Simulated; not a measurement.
# CoW3: a frozen normal mode

This session takes CoW3 and sets out to trace the energy along mode 9.

Program: an electronic-structure code. Level of theory: DFT PBEsol, scalar-relativistic, plane waves, PAW. These are calculated values, not measurements.

3 further runs of the same task are left out: 3 set aside as unsound or not needed. Runs told in other sessions of the task aren't counted.

### 1 Starting point

It takes space group Pm-3m (No. 221, cubic). The conventional cell has a = 3.858 Å, b = 3.858 Å, c = 3.858 Å, α = 90.00°, β = 90.00°, γ = 90.00°. Around Co (site symmetry m-3m) lie 12 W at 2.73 Å. W (site symmetry 4/mmm) has 4 Co at 2.73 Å and 8 W at 2.73 Å in its first shell of neighbours.

Structure file:

```cif
data_structure
_symmetry_space_group_name_H-M 'P 1'
_symmetry_Int_Tables_number 1
_cell_length_a 3.8582
_cell_length_b 3.8582
_cell_length_c 7.7165
_cell_angle_alpha 90.000
_cell_angle_beta 90.000
_cell_angle_gamma 90.000
_cell_volume 114.87
loop_
_atom_site_label
_atom_site_type_symbol
_atom_site_fract_x
_atom_site_fract_y
_atom_site_fract_z
_atom_site_occupancy
Co1 Co 0.00000 0.00000 0.50000 1
Co2 Co 0.00000 0.00000 0.00000 1
W1 W 0.00000 0.50000 0.25000 1
W2 W 0.00000 0.50000 0.75000 1
W3 W 0.50000 0.00000 0.25000 1
W4 W 0.50000 0.00000 0.75000 1
W5 W 0.50000 0.50000 0.50000 1
W6 W 0.50000 0.50000 0.00000 1
```

It goes back to an entry of the Materials Project, which need not be the stable form.

It is built from the cell relaxed beforehand with the same method (14.36 Å³/atom).

### 2 Zero of energy

The cell is repeated 2 times, 8 atoms in all. The reference gives a free energy of -71723.4290 eV, pressure 0.03 GPa, largest force 0.000 eV/Å and gap on the mesh none (metal). It was computed beforehand with the settings of the runs below.

### 3 Setting up a frozen normal mode

Mode 9 of the phonon run on this cell, counted from the lowest, is frozen in: each atom moves by x times its row below, so x is the largest displacement.

```
atom      ux     uy     uz
 Co1   0.000  0.000  0.000
 Co2   0.000  0.000  0.000
  W3   0.000  0.000  0.000
  W4   0.000  0.000  0.000
  W5   1.000  0.000  0.000
  W6   1.000  0.000  0.000
  W7  -1.000  0.000  0.000
  W8  -1.000  0.000  0.000
```

### 4 Point x = -0.200 Å

input.yaml reads:

```yaml
crystal:
  lattice:
    - [3.8582449768, 0.0, 0.0]
    - [0.0, 3.8582449768, 0.0]
    - [0.0, 0.0, 7.7164899537]
  atoms:
    - { symbol: Co, position: [4.2693e-06, 0.0, 0.5] }
    - { symbol: Co, position: [4.2693e-06, 0.0, 0.0] }
    - { symbol: W, position: [8.41e-07, 0.5, 0.25] }
    - { symbol: W, position: [8.41e-07, 0.5, 0.75] }
    - { symbol: W, position: [0.4481629598, 0.0, 0.25] }
    - { symbol: W, position: [0.4481629598, 0.0, 0.75] }
    - { symbol: W, position: [0.5518348306, 0.5, 0.5] }
    - { symbol: W, position: [0.5518348306, 0.5, 0.0] }
basis:
  ecutwfc: 420
kpoints:
  mp_grid: { grid: [12, 12, 6] }
hamiltonian:
  xc: pbesol
scf:
  occupations: { method: gaussian, width: 0.15 }
output:
  forces: true
  stress: true
  eigenvalues: true
```

Started as:

```
> dft run input.yaml --threads 2 --pin off --max-ram 5120MiB --backend cpu --events-out ev --progress --plain --runs-dir out
```

The log of the run, cut to the lines that bear on the results:

```text
Warning: RAYON_NUM_THREADS=2 ignored (pool sized by the plan → 2); use --threads N
[...]
Pseudopotentials: kind: paw
Pseudopotential: Co, paw, valence charge 17, recommended cutoff 420 eV (normal), Co.paw
Pseudopotential: W, paw, valence charge 14, recommended cutoff 420 eV (normal), W.paw
Functional definition: PBEsol
[...]
Crystal: 8 atoms, lattice volume = 114.868 Å³
Basis set: ecut = 420 eV, 2281 PW (Γ), exchange–correlation on 54×54×108 points (8 copies of the dense FFT grid, shifted against one another)
Bands: 71, of which v1, the nominal top of the filled ones, is band 59 counted from 1 (58 counted from 0)
Symmetry: 8 space group operations
Space group: P-4m2 (ITA 115), of the structure as read, at distance tolerance 4.9e-5 Å
[...]
Entropy (-TS):   -0.108718 eV (-13.590 meV/atom)
Fermi energy:    21.699770 eV
[...]
--- Forces (eV/Å), atoms counted from 1 ---
  atom   1  Co    -0.00015170     0.00000000     0.00000000
  atom   2  Co    -0.00015170     0.00000000     0.00000000
  atom   3  W     -0.00015780     0.00000000     0.00000000
  atom   4  W     -0.00015780     0.00000000     0.00000000
  atom   5  W      2.37864121     0.00000000    -0.00000000
  atom   6  W      2.37864121    -0.00000000    -0.00000000
  atom   7  W     -2.37833207    -0.00000000     0.00000000
  atom   8  W     -2.37833207    -0.00000000     0.00000000
[...]
--- Stress (GPa, compression-positive) ---
        2.694049      -0.000000       0.000000
        0.000000       5.414850       0.000000
        0.000000       0.000000       5.414408
  P = ⅓ Tr σ = 4.5078 GPa (45.078 kbar)
--- Band table (eV; the first three rows and the last of 196) ---
[...]
```

It took 22 s on 2 threads of AMD EPYC 9R45 (Zen 5), shared host; peak memory 1.3 GiB.

### 5 x = 0.150 Å

input.yaml reads:

```yaml
crystal:
  lattice:
    - [3.8582449768, 0.0, 0.0]
    - [0.0, 3.8582449768, 0.0]
    - [0.0, 0.0, 7.7164899537]
  atoms:
    - { symbol: Co, position: [-3.202e-06, 0.0, 0.5] }
    - { symbol: Co, position: [-3.202e-06, 0.0, 0.0] }
    - { symbol: W, position: [-6.307e-07, 0.5, 0.25] }
    - { symbol: W, position: [-6.307e-07, 0.5, 0.75] }
    - { symbol: W, position: [0.5388777802, 0.0, 0.25] }
    - { symbol: W, position: [0.5388777802, 0.0, 0.75] }
    - { symbol: W, position: [0.461123877, 0.5, 0.5] }
    - { symbol: W, position: [0.461123877, 0.5, 0.0] }
basis:
  ecutwfc: 420
kpoints:
  mp_grid: { grid: [12, 12, 6] }
hamiltonian:
  xc: pbesol
scf:
  occupations: { method: gaussian, width: 0.15 }
output:
  forces: true
  stress: true
  eigenvalues: true
```

Started as:

```
> dft run input.yaml --threads 2 --pin off --max-ram 5120MiB --backend cpu --events-out ev --progress --plain --runs-dir out
```

The log of the run, cut to the lines that bear on the results:

```text
[...]
SCF converged after 8 iterations
Free energy (F): -71722.855917 eV
[...]
E sigma→0 (E₀):  -71722.803504 eV
Entropy (-TS):   -0.104827 eV (-13.103 meV/atom)
Fermi energy:    21.679793 eV
[...]
--- Forces (eV/Å), atoms counted from 1 ---
  atom   1  Co     0.00012189    -0.00000000    -0.00000000
  atom   2  Co     0.00012189    -0.00000000    -0.00000000
  atom   3  W      0.00012534     0.00000000     0.00000000
[...]
  atom   5  W     -1.86974764     0.00000000     0.00000000
  atom   6  W     -1.86974764     0.00000000     0.00000000
  atom   7  W      1.86950280     0.00000000    -0.00000000
  atom   8  W      1.86950280     0.00000000    -0.00000000
[...]
--- Stress (GPa, compression-positive) ---
        1.436918       0.000000       0.000000
       -0.000000       3.073177       0.000000
        0.000000       0.000000       3.072936
  P = ⅓ Tr σ = 2.5277 GPa (25.277 kbar)
--- Band table (eV; the first three rows and the last of 196) ---
[...]
```

Wall time 22 s (2 threads of AMD EPYC 9R45 (Zen 5), shared host); peak memory 1.3 GiB.

### 6 At x = -0.100 Å

input.yaml reads:

```yaml
crystal:
  lattice:
    - [3.8582449768, 0.0, 0.0]
    - [0.0, 3.8582449768, 0.0]
    - [0.0, 0.0, 7.7164899537]
  atoms:
    - { symbol: Co, position: [2.1347e-06, 0.0, 0.5] }
    - { symbol: Co, position: [2.1347e-06, 0.0, 0.0] }
    - { symbol: W, position: [4.205e-07, 0.5, 0.25] }
    - { symbol: W, position: [4.205e-07, 0.5, 0.75] }
    - { symbol: W, position: [0.4740814799, 0.0, 0.25] }
    - { symbol: W, position: [0.4740814799, 0.0, 0.75] }
    - { symbol: W, position: [0.5259174153, 0.5, 0.5] }
    - { symbol: W, position: [0.5259174153, 0.5, 0.0] }
basis:
  ecutwfc: 420
kpoints:
  mp_grid: { grid: [12, 12, 6] }
hamiltonian:
  xc: pbesol
scf:
  occupations: { method: gaussian, width: 0.15 }
output:
  forces: true
  stress: true
  eigenvalues: true
```

Started as:

```
> dft run input.yaml --threads 2 --pin off --max-ram 5120MiB --backend cpu --events-out ev --progress --plain --runs-dir out
```

The log of the run, cut to the lines that bear on the results:

```text
[...]
SCF converged after 8 iterations
Free energy (F): -71723.171690 eV
[...]
E sigma→0 (E₀):  -71723.120755 eV
Entropy (-TS):   -0.101871 eV (-12.734 meV/atom)
Fermi energy:    21.670746 eV
[...]
--- Forces (eV/Å), atoms counted from 1 ---
  atom   1  Co    -0.00008628    -0.00000000    -0.00000000
  atom   2  Co    -0.00008628    -0.00000000    -0.00000000
  atom   3  W     -0.00008785     0.00000000     0.00000000
[...]
  atom   5  W      1.27728821    -0.00000000     0.00000000
  atom   6  W      1.27728821    -0.00000000     0.00000000
  atom   7  W     -1.27711676     0.00000000    -0.00000000
  atom   8  W     -1.27711676     0.00000000    -0.00000000
[...]
--- Stress (GPa, compression-positive) ---
        0.618341      -0.000000       0.000000
       -0.000000       1.366831       0.000000
        0.000000       0.000000       1.366726
  P = ⅓ Tr σ = 1.1173 GPa (11.173 kbar)
--- Band table (eV; the first three rows and the last of 196) ---
[...]
```

Run time: 22 s. Hardware: 2 threads of AMD EPYC 9R45 (Zen 5), shared host; peak memory 1.3 GiB.

### 7 x = 0.050 Å

input.yaml reads:

```yaml
crystal:
  lattice:
    - [3.8582449768, 0.0, 0.0]
    - [0.0, 3.8582449768, 0.0]
    - [0.0, 0.0, 7.7164899537]
  atoms:
    - { symbol: Co, position: [-1.0673e-06, 0.0, 0.5] }
    - { symbol: Co, position: [-1.0673e-06, 0.0, 0.0] }
    - { symbol: W, position: [-2.102e-07, 0.5, 0.25] }
    - { symbol: W, position: [-2.102e-07, 0.5, 0.75] }
    - { symbol: W, position: [0.5129592601, 0.0, 0.25] }
    - { symbol: W, position: [0.5129592601, 0.0, 0.75] }
    - { symbol: W, position: [0.4870412923, 0.5, 0.5] }
    - { symbol: W, position: [0.4870412923, 0.5, 0.0] }
basis:
  ecutwfc: 420
kpoints:
  mp_grid: { grid: [12, 12, 6] }
hamiltonian:
  xc: pbesol
scf:
  occupations: { method: gaussian, width: 0.15 }
output:
  forces: true
  stress: true
  eigenvalues: true
```

Started as:

```
> dft run input.yaml --threads 2 --pin off --max-ram 5120MiB --backend cpu --events-out ev --progress --plain --runs-dir out
```

The log of the run, cut to the lines that bear on the results:

```text
[...]
SCF converged after 8 iterations
Free energy (F): -71723.364294 eV
[...]
E sigma→0 (E₀):  -71723.312612 eV
Entropy (-TS):   -0.103364 eV (-12.920 meV/atom)
Fermi energy:    21.664925 eV
[...]
--- Forces (eV/Å), atoms counted from 1 ---
  atom   1  Co     0.00004371     0.00000000     0.00000000
  atom   2  Co     0.00004371     0.00000000     0.00000000
  atom   3  W      0.00004419     0.00000000     0.00000000
[...]
  atom   5  W     -0.64550503     0.00000000    -0.00000000
  atom   6  W     -0.64550503     0.00000000    -0.00000000
  atom   7  W      0.64541803     0.00000000     0.00000000
  atom   8  W      0.64541803     0.00000000     0.00000000
[...]
--- Stress (GPa, compression-positive) ---
        0.178271       0.000000       0.000000
       -0.000000       0.350465       0.000000
        0.000000       0.000000       0.350439
  P = ⅓ Tr σ = 0.2931 GPa (2.931 kbar)
--- Band table (eV; the first three rows and the last of 196) ---
[...]
```

Run time: 22 s. Hardware: 2 threads of AMD EPYC 9R45 (Zen 5), shared host; peak memory 1.3 GiB.

### 8 Point x = 0.175 Å

input.yaml reads:

```yaml
crystal:
  lattice:
    - [3.8582449768, 0.0, 0.0]
    - [0.0, 3.8582449768, 0.0]
    - [0.0, 0.0, 7.7164899537]
  atoms:
    - { symbol: Co, position: [-3.7357e-06, 0.0, 0.5] }
    - { symbol: Co, position: [-3.7357e-06, 0.0, 0.0] }
    - { symbol: W, position: [-7.359e-07, 0.5, 0.25] }
    - { symbol: W, position: [-7.359e-07, 0.5, 0.75] }
    - { symbol: W, position: [0.5453574102, 0.0, 0.25] }
    - { symbol: W, position: [0.5453574102, 0.0, 0.75] }
    - { symbol: W, position: [0.4546445232, 0.5, 0.5] }
    - { symbol: W, position: [0.4546445232, 0.5, 0.0] }
basis:
  ecutwfc: 420
kpoints:
  mp_grid: { grid: [12, 12, 6] }
hamiltonian:
  xc: pbesol
scf:
  occupations: { method: gaussian, width: 0.15 }
output:
  forces: true
  stress: true
  eigenvalues: true
```

Started as:

```
> dft run input.yaml --threads 2 --pin off --max-ram 5120MiB --backend cpu --events-out ev --progress --plain --runs-dir out
```

The log of the run, cut to the lines that bear on the results:

```text
Warning: RAYON_NUM_THREADS=2 ignored (pool sized by the plan → 2); use --threads N
[...]
Pseudopotentials: kind: paw
Pseudopotential: Co, paw, valence charge 17, recommended cutoff 420 eV (normal), Co.paw
Pseudopotential: W, paw, valence charge 14, recommended cutoff 420 eV (normal), W.paw
Functional definition: PBEsol
[...]
Crystal: 8 atoms, lattice volume = 114.868 Å³
[...]
  atom   5  W     -2.13444608     0.00000000    -0.00000000
  atom   6  W     -2.13444608     0.00000000    -0.00000000
  atom   7  W      2.13417922    -0.00000000     0.00000000
  atom   8  W      2.13417922    -0.00000000     0.00000000
[...]
--- Stress (GPa, compression-positive) ---
        2.004423       0.000000       0.000000
       -0.000000       4.168218       0.000000
        0.000000       0.000000       4.167872
  P = ⅓ Tr σ = 3.4468 GPa (34.468 kbar)
--- Band table (eV; the first three rows and the last of 196) ---
[...]
```

Wall time 22 s (2 threads of AMD EPYC 9R45 (Zen 5), shared host); peak memory 1.3 GiB.

(Continued in part 2 of 3.)
